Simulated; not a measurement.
**AlGa3N4: random displacements**

Aim: for AlGa3N4, see what random moves of the atoms cost.

Program: an electronic-structure code. Level of theory: DFT r2SCAN, scalar-relativistic, plane waves, PAW. These are calculated values, not measurements.

## 1. The system as given

Symmetry: P-43m, No. 215, cubic system. Conventional cell: a = 4.472 Å, b = 4.472 Å, c = 4.472 Å, α = 90.00°, β = 90.00°, γ = 90.00°. Around Al (site symmetry -43m) lie 4 N at 1.89 Å. Ga (site symmetry -42m) is surrounded by 4 N at 1.95 Å. N (site symmetry 3m) is surrounded by 1 Al at 1.89 Å and 3 Ga at 1.95 Å.

Structure file:

```cif
data_structure
_symmetry_space_group_name_H-M 'P-43m'
_symmetry_Int_Tables_number 215
_cell_length_a 4.4717
_cell_length_b 4.4717
_cell_length_c 4.4717
_cell_angle_alpha 90.000
_cell_angle_beta 90.000
_cell_angle_gamma 90.000
_cell_volume 89.42
loop_
_atom_site_label
_atom_site_type_symbol
_atom_site_symmetry_multiplicity
_atom_site_Wyckoff_symbol
_atom_site_fract_x
_atom_site_fract_y
_atom_site_fract_z
_atom_site_occupancy
Al1 Al 1 a 0.00000 0.00000 0.00000 1
Ga1 Ga 3 c 0.50000 0.50000 0.00000 1
N1 N 4 e 0.75571 0.75571 0.24429 1
```

It goes back to an entry of the Materials Project, which need not be the stable form.

No relaxation comes first: the listed cell is the starting point.

## 2. Zero of energy

Reference values: F = -13457.5493 eV; pressure -0.84 GPa; largest force 0.075 eV/Å; gap on the mesh 2.79 eV. It was computed beforehand with the settings of the runs below.

## 3. The scan: random displacements

All atoms are moved at random with no net shift, in some cells together with a random strain.

## 4. Point rms move = 0.434 Å

input.yaml reads:

```yaml
crystal:
  lattice:
    - [4.47168536, 0.0, 0.0]
    - [0.0, 4.47168536, 0.0]
    - [0.0, 0.0, 4.47168536]
  atoms:
    - { symbol: Al, position: [-0.0370343875, 0.166374049, 0.0183393141] }
    - { symbol: Ga, position: [0.4346025806, 0.4878761447, 0.0153813076] }
    - { symbol: Ga, position: [0.5165350064, -0.0823061781, 0.5298763297] }
    - { symbol: Ga, position: [-0.0291301153, 0.4382668724, 0.4693746731] }
    - { symbol: "N", position: [0.7289580708, 0.778020561, 0.1839229754] }
    - { symbol: "N", position: [0.7291217818, 0.2370903924, 0.7808461271] }
    - { symbol: "N", position: [0.3322011657, 0.7763410745, 0.7087317008] }
    - { symbol: "N", position: [0.3247458975, 0.198337084, 0.2935275723] }
basis:
  ecutwfc: 500
kpoints:
  mp_grid: { grid: [6, 6, 6] }
hamiltonian:
  xc: r2scan
scf:
  occupations: { method: gaussian, width: 0.05 }
output:
  forces: true
  stress: true
  eigenvalues: true
```

Started as:

```sh
> dft run input.yaml --threads 2 --pin off --max-ram 5120MiB --backend cpu --events-out ev --progress --plain --runs-dir out
```

The log of the run, shortened:

```text
Warning: RAYON_NUM_THREADS=2 ignored (pool sized by the plan → 2); use --threads N
[...]
Pseudopotentials: kind: paw
Pseudopotential: Al, paw, valence charge 3, recommended cutoff 500 eV (meta_gga), Al.paw
Pseudopotential: Ga, paw, valence charge 13, recommended cutoff 500 eV (meta_gga), Ga.paw
Pseudopotential: N, paw, valence charge 5, recommended cutoff 500 eV (meta_gga), N.paw
Functional definition: r2SCAN
[...]
Crystal: 8 atoms, lattice volume = 89.416 Å³
Basis set: ecut = 500 eV, 2301 PW (Γ), exchange–correlation on 144×144×144 points (64 copies of the dense FFT grid, shifted against one another)
Bands: 39, of which v1, the nominal top of the filled ones, is band 31 counted from 1 (30 counted from 0)
Symmetry: 1 space group operations
Space group: P1 (ITA 1), of the structure as read, at distance tolerance 4.5e-5 Å
k-points: 112 of 216 (time reversal used)
[...]
SCF iter   1: F=—  HF=-13440.813001 eV  |F-HF|=—  |Δ(HF+E_count)|=         —  Δρ=1.52e-2  dr2=1.26e-1  dr2_τ=6.38e-1  ethr=1.77e-3  ⟨swp⟩=6.5  Hψ=20262  notcnv=0  defer=13
[...]
SCF iter   9: F=-13440.952173 eV  HF=-13440.952173 eV  |F-HF|=1.43e-8  |Δ(HF+E_count)|=   1.54e-8  Δρ=6.20e-6  dr2=3.77e-8  dr2_τ=2.52e-9  ethr=1.61e-10  ⟨swp⟩=8.6  Hψ=17559  notcnv=0
[...]
SCF converged after 9 iterations
Free energy (F): -13440.952173 eV
[...]
E sigma→0 (E₀):  -13440.952173 eV
Fermi energy:    9.537879 eV
[...]
--- Forces (eV/Å), atoms counted from 1 ---
  atom   1  Al     7.64909624    -8.26564488     7.16722902
  atom   2  Ga     2.45371054     2.85482974    -1.91383430
  atom   3  Ga    26.86072788    19.75118103   -24.92636593
  atom   4  Ga     0.85602877     3.23593210     2.30248811
  atom   5  N      2.71316622    -1.25907249     1.43580061
  atom   6  N     -5.32780018     3.69121712    -8.74136914
  atom   7  N    -29.91613225   -23.10447425    27.46831574
  atom   8  N     -5.28872121     3.09601317    -2.79222237
[...]
--- Stress (GPa, compression-positive) ---
       53.787806      25.568092     -27.092056
       25.568026      23.059332     -31.145711
      -27.092024     -31.145683      66.058065
  P = ⅓ Tr σ = 47.6351 GPa (476.351 kbar)
--- Band table (eV; the first three rows and the last of 112) ---
[...]
```

It took 48 s on 2 threads of Arm Neoverse V2, shared host; peak memory 0.72 GiB.

## 5. At rms move = 0.146 Å

input.yaml reads:

```yaml
crystal:
  lattice:
    - [4.47168536, 0.0, 0.0]
    - [0.0, 4.47168536, 0.0]
    - [0.0, 0.0, 4.47168536]
  atoms:
    - { symbol: Al, position: [0.0212385772, 0.0125482985, -0.0437705276] }
    - { symbol: Ga, position: [0.4695322478, 0.5250191167, -0.0294313235] }
    - { symbol: Ga, position: [0.5150313739, -0.0098586481, 0.5244618095] }
    - { symbol: Ga, position: [-0.0081558575, 0.5158746354, 0.5077858948] }
    - { symbol: "N", position: [0.7604431513, 0.7260774905, 0.2592450409] }
    - { symbol: "N", position: [0.7500640009, 0.2232658623, 0.7697045795] }
    - { symbol: "N", position: [0.2424721442, 0.7704565832, 0.7692404202] }
    - { symbol: "N", position: [0.2493743622, 0.2366166615, 0.2427641062] }
basis:
  ecutwfc: 500
kpoints:
  mp_grid: { grid: [6, 6, 6] }
hamiltonian:
  xc: r2scan
scf:
  occupations: { method: gaussian, width: 0.05 }
output:
  forces: true
  stress: true
  eigenvalues: true
```

Started as:

```sh
> dft run input.yaml --threads 2 --pin off --max-ram 5120MiB --backend cpu --events-out ev --progress --plain --runs-dir out
```

The log of the run, shortened:

```text
Warning: RAYON_NUM_THREADS=2 ignored (pool sized by the plan → 2); use --threads N
[...]
Pseudopotentials: kind: paw
Pseudopotential: Al, paw, valence charge 3, recommended cutoff 500 eV (meta_gga), Al.paw
Pseudopotential: Ga, paw, valence charge 13, recommended cutoff 500 eV (meta_gga), Ga.paw
Pseudopotential: N, paw, valence charge 5, recommended cutoff 500 eV (meta_gga), N.paw
Functional definition: r2SCAN
[...]
Crystal: 8 atoms, lattice volume = 89.416 Å³
Basis set: ecut = 500 eV, 2301 PW (Γ), exchange–correlation on 144×144×144 points (64 copies of the dense FFT grid, shifted against one another)
Bands: 39, of which v1, the nominal top of the filled ones, is band 31 counted from 1 (30 counted from 0)
Symmetry: 1 space group operations
Space group: P1 (ITA 1), of the structure as read, at distance tolerance 4.5e-5 Å
k-points: 112 of 216 (time reversal used)
[...]
SCF converged after 8 iterations
Free energy (F): -13455.276047 eV
[...]
E sigma→0 (E₀):  -13455.276047 eV
Fermi energy:    10.055869 eV
[...]
--- Forces (eV/Å), atoms counted from 1 ---
  atom   1  Al    -1.85887410     1.12637188     6.11568309
  atom   2  Ga     3.32054741    -3.62604306     4.48754825
  atom   3  Ga    -0.34609288     0.49530955    -3.69166625
  atom   4  Ga     1.07434088    -2.75707963    -0.53179162
  atom   5  N     -1.64982800     2.35727451    -2.05184365
  atom   6  N     -0.48168571     3.03921768    -0.91560479
  atom   7  N      0.00709659    -1.23862886    -3.72756403
  atom   8  N     -0.06544535     0.60348560     0.31528304
[...]
--- Stress (GPa, compression-positive) ---
        9.738893      -8.804995       4.978705
       -8.805005       8.355124      -2.343378
        4.978504      -2.343165       2.417475
  P = ⅓ Tr σ = 6.8372 GPa (68.372 kbar)
--- Band table (eV; the first three rows and the last of 112) ---
[...]
```

Wall time 44 s (2 threads of Arm Neoverse V2, shared host); peak memory 0.72 GiB.

## 6. Point rms move = 0.426 Å

input.yaml reads:

```yaml
crystal:
  lattice:
    - [4.47168536, 0.0, 0.0]
    - [0.0, 4.47168536, 0.0]
    - [0.0, 0.0, 4.47168536]
  atoms:
    - { symbol: Al, position: [-0.0607151934, -0.126833371, 0.0269017293] }
    - { symbol: Ga, position: [0.509391625, 0.6089654161, -0.0030637965] }
    - { symbol: Ga, position: [0.5135839473, 0.0002061072, 0.5528659253] }
    - { symbol: Ga, position: [0.1191426421, 0.4311151339, 0.4749403927] }
    - { symbol: "N", position: [0.7678828962, 0.7203403801, 0.195306331] }
    - { symbol: "N", position: [0.7361853778, 0.3151655662, 0.7175417743] }
    - { symbol: "N", position: [0.2127054161, 0.8109664305, 0.7864871487] }
    - { symbol: "N", position: [0.2018232889, 0.240074337, 0.2490204952] }
basis:
  ecutwfc: 500
kpoints:
  mp_grid: { grid: [6, 6, 6] }
hamiltonian:
  xc: r2scan
scf:
  occupations: { method: gaussian, width: 0.05 }
output:
  forces: true
  stress: true
  eigenvalues: true
```

Started as:

```sh
> dft run input.yaml --threads 2 --pin off --max-ram 5120MiB --backend cpu --events-out ev --progress --plain --runs-dir out
```

The log of the run, shortened:

```text
Warning: RAYON_NUM_THREADS=2 ignored (pool sized by the plan → 2); use --threads N
[...]
Pseudopotentials: kind: paw
Pseudopotential: Al, paw, valence charge 3, recommended cutoff 500 eV (meta_gga), Al.paw
Pseudopotential: Ga, paw, valence charge 13, recommended cutoff 500 eV (meta_gga), Ga.paw
Pseudopotential: N, paw, valence charge 5, recommended cutoff 500 eV (meta_gga), N.paw
Functional definition: r2SCAN
[...]
Crystal: 8 atoms, lattice volume = 89.416 Å³
Basis set: ecut = 500 eV, 2301 PW (Γ), exchange–correlation on 144×144×144 points (64 copies of the dense FFT grid, shifted against one another)
Bands: 39, of which v1, the nominal top of the filled ones, is band 31 counted from 1 (30 counted from 0)
Symmetry: 1 space group operations
Space group: P1 (ITA 1), of the structure as read, at distance tolerance 4.5e-5 Å
k-points: 112 of 216 (time reversal used)
[...]
SCF converged after 9 iterations
Free energy (F): -13435.955455 eV
[...]
E sigma→0 (E₀):  -13435.955455 eV
Fermi energy:    9.685578 eV
[...]
--- Forces (eV/Å), atoms counted from 1 ---
  atom   1  Al    26.59467858    29.22584825   -22.50471386
  atom   2  Ga    -9.52307174    -9.30656917    -6.18257650
  atom   3  Ga    -0.09398681     2.06433138    -2.22571204
  atom   4  Ga   -11.85544257    19.29761774    24.26448781
  atom   5  N    -19.02226326   -17.29049900    33.26808451
  atom   6  N      0.18526421    -1.06531095     0.74032666
  atom   7  N      3.51698133    -2.94113214    -4.90141878
  atom   8  N     10.19780979   -19.98430178   -22.45850654
[...]
--- Stress (GPa, compression-positive) ---
       74.729229      26.753334     -38.516291
       26.753098      54.673615       4.299199
      -38.516479       4.298954      93.132717
  P = ⅓ Tr σ = 74.1785 GPa (741.785 kbar)
--- Band table (eV; the first three rows and the last of 112) ---
[...]
```

Wall time 52 s (2 threads of Arm Neoverse V2, shared host); peak memory 0.73 GiB.

## 7. Point rms move = 0.531 Å

input.yaml reads:

```yaml
crystal:
  lattice:
    - [4.5260245391, 0.1425492063, 0.0893697258]
    - [0.1425492063, 4.4166651078, -0.0555213224]
    - [0.0893697258, -0.0555213224, 4.6486469636]
  atoms:
    - { symbol: Al, position: [0.0216065226, -0.0647085223, 0.027851173] }
    - { symbol: Ga, position: [0.5071185831, 0.4771777643, 0.1446816131] }
    - { symbol: Ga, position: [0.5291408619, 0.1090078511, 0.5819139648] }
    - { symbol: Ga, position: [-0.0648474928, 0.4843365864, 0.4163474548] }
    - { symbol: "N", position: [0.67678452, 0.7468756844, 0.1069911634] }
    - { symbol: "N", position: [0.8083877257, 0.2990415417, 0.6641950103] }
    - { symbol: "N", position: [0.1945225664, 0.6968591249, 0.808254393] }
    - { symbol: "N", position: [0.3272867132, 0.2514099694, 0.2497652275] }
basis:
  ecutwfc: 500
kpoints:
  mp_grid: { grid: [6, 6, 6] }
hamiltonian:
  xc: r2scan
scf:
  occupations: { method: gaussian, width: 0.05 }
output:
  forces: true
  stress: true
  eigenvalues: true
```

Started as:

```sh
> dft run input.yaml --threads 2 --pin off --max-ram 5120MiB --backend cpu --events-out ev --progress --plain --runs-dir out
```

The log of the run, shortened:

```text
[...]
SCF converged after 10 iterations
Free energy (F): -13437.775428 eV
[...]
E sigma→0 (E₀):  -13437.775428 eV
Fermi energy:    9.471347 eV
[...]
--- Forces (eV/Å), atoms counted from 1 ---
  atom   1  Al    -2.31087268     4.85858318     1.77520406
  atom   2  Ga     2.53734055     5.49772118   -10.22117586
  atom   3  Ga    -7.75638496    -6.29070182    -0.54546017
  atom   4  Ga     7.93973105     7.77596075    -5.41560302
  atom   5  N     12.06703406    14.48772604     1.32862185
  atom   6  N      0.23200698    -5.01199626    10.80598860
  atom   7  N      4.86415506    -2.48096326    -6.14965800
  atom   8  N    -17.57297860   -18.83634078     8.42211510
[...]
--- Stress (GPa, compression-positive) ---
       66.060403      50.552984     -28.909372
       50.552961      87.019687     -20.152084
      -28.909422     -20.152061      29.178038
  P = ⅓ Tr σ = 60.7527 GPa (607.527 kbar)
--- Band table (eV; the first three rows and the last of 112) ---
[...]
```

Wall time 54 s (2 threads of Arm Neoverse V2, shared host); peak memory 0.74 GiB.

## 8. At rms move = 0.077 Å

input.yaml reads:

```yaml
crystal:
  lattice:
    - [4.2477676985, 0.0089299496, 0.0992553122]
    - [0.0089299496, 4.2579010897, -0.113760852]
    - [0.0992553122, -0.113760852, 4.6474421497]
  atoms:
    - { symbol: Al, position: [-0.005234451, 0.0064445134, 0.009657967] }
    - { symbol: Ga, position: [0.5094459584, 0.5081143945, -0.0013005844] }
    - { symbol: Ga, position: [0.5151736075, 0.0076163937, 0.5089689344] }
    - { symbol: Ga, position: [-0.0217258589, 0.4908370393, 0.4974461645] }
    - { symbol: "N", position: [0.7642533601, 0.7658148628, 0.2390829437] }
    - { symbol: "N", position: [0.751718298, 0.2361785223, 0.7571603564] }
    - { symbol: "N", position: [0.2341086046, 0.7641837357, 0.7521836066] }
    - { symbol: "N", position: [0.2522604813, 0.2208105384, 0.2368006117] }
basis:
  ecutwfc: 500
kpoints:
  mp_grid: { grid: [6, 6, 6] }
hamiltonian:
  xc: r2scan
scf:
  occupations: { method: gaussian, width: 0.05 }
output:
  forces: true
  stress: true
  eigenvalues: true
```

Started as:

```sh
> dft run input.yaml --threads 2 --pin off --max-ram 5120MiB --backend cpu --events-out ev --progress --plain --runs-dir out
```

The log of the run, shortened:

```text
Warning: RAYON_NUM_THREADS=2 ignored (pool sized by the plan → 2); use --threads N
[...]
Pseudopotentials: kind: paw
Pseudopotential: Al, paw, valence charge 3, recommended cutoff 500 eV (meta_gga), Al.paw
Pseudopotential: Ga, paw, valence charge 13, recommended cutoff 500 eV (meta_gga), Ga.paw
Pseudopotential: N, paw, valence charge 5, recommended cutoff 500 eV (meta_gga), N.paw
Functional definition: r2SCAN
[...]
Crystal: 8 atoms, lattice volume = 83.959 Å³
Basis set: ecut = 500 eV, 2135 PW (Γ), exchange–correlation on 128×128×144 points (64 copies of the dense FFT grid, shifted against one another)
Bands: 39, of which v1, the nominal top of the filled ones, is band 31 counted from 1 (30 counted from 0)
Symmetry: 1 space group operations
Space group: P1 (ITA 1), of the structure as read, at distance tolerance 4.4e-5 Å
k-points: 112 of 216 (time reversal used)
[...]
SCF converged after 8 iterations
Free energy (F): -13456.362722 eV
[...]
E sigma→0 (E₀):  -13456.362722 eV
Fermi energy:    11.180429 eV
[...]
--- Forces (eV/Å), atoms counted from 1 ---
  atom   1  Al     0.44416633    -0.02669609    -1.55323924
  atom   2  Ga    -2.11998172     0.47009523     0.33883644
  atom   3  Ga    -2.61707539    -0.93490466    -0.79671303
  atom   4  Ga     1.94028126     0.82064875    -0.23023992
  atom   5  N     -0.49222564    -1.72613838     0.93942197
  atom   6  N      1.25509908     0.65262045     0.55334474
  atom   7  N      0.90075318    -1.43858764    -0.56450257
  atom   8  N      0.68896754     2.18296542     1.31310406
[...]
--- Stress (GPa, compression-positive) ---
       18.822772       2.544469      -7.357326
        2.544511      18.547392      11.693386
       -7.357354      11.693301       6.228096
  P = ⅓ Tr σ = 14.5328 GPa (145.328 kbar)
--- Band table (eV; the first three rows and the last of 112) ---
[...]
```

It took 38 s on 2 threads of Arm Neoverse V2, shared host; peak memory 0.68 GiB.

## 9. Results of the scan

All points in order; energies are free energies above the reference cell:

```csv
rms move (Å),ΔE (meV/atom),largest force (eV/Å),shortest distance (Å),pressure (GPa),gap on the mesh (eV)
0.000,0.0,0.07,1.89,-0.8,2.79
0.077,148.3,2.89,1.78,14.5,2.73
0.146,284.2,6.66,1.69,6.8,1.93
0.426,2699.2,45.47,1.27,74.2,0.50
0.434,2074.6,46.73,1.31,47.6,0.34
0.531,2471.7,27.10,1.41,60.8,0.51
```

## 10. What came out

| quantity | value |
| --- | --- |
| costliest cell | 2699.2 meV/atom at an rms move of 0.426 Å |

The cost runs from 148.3 to 2699.2 meV/atom. Energy over the square of the rms move lies between 8.8 and 24.8 eV/Å² per atom; a harmonic solid under isotropic random moves would keep it roughly constant, while strain and close contacts change it. The gap on the mesh stays between 0.34 and 2.79 eV. Where forces pass 15 eV/Å atoms stand far too close, the PAW spheres overlap strongly and those numbers are rough.
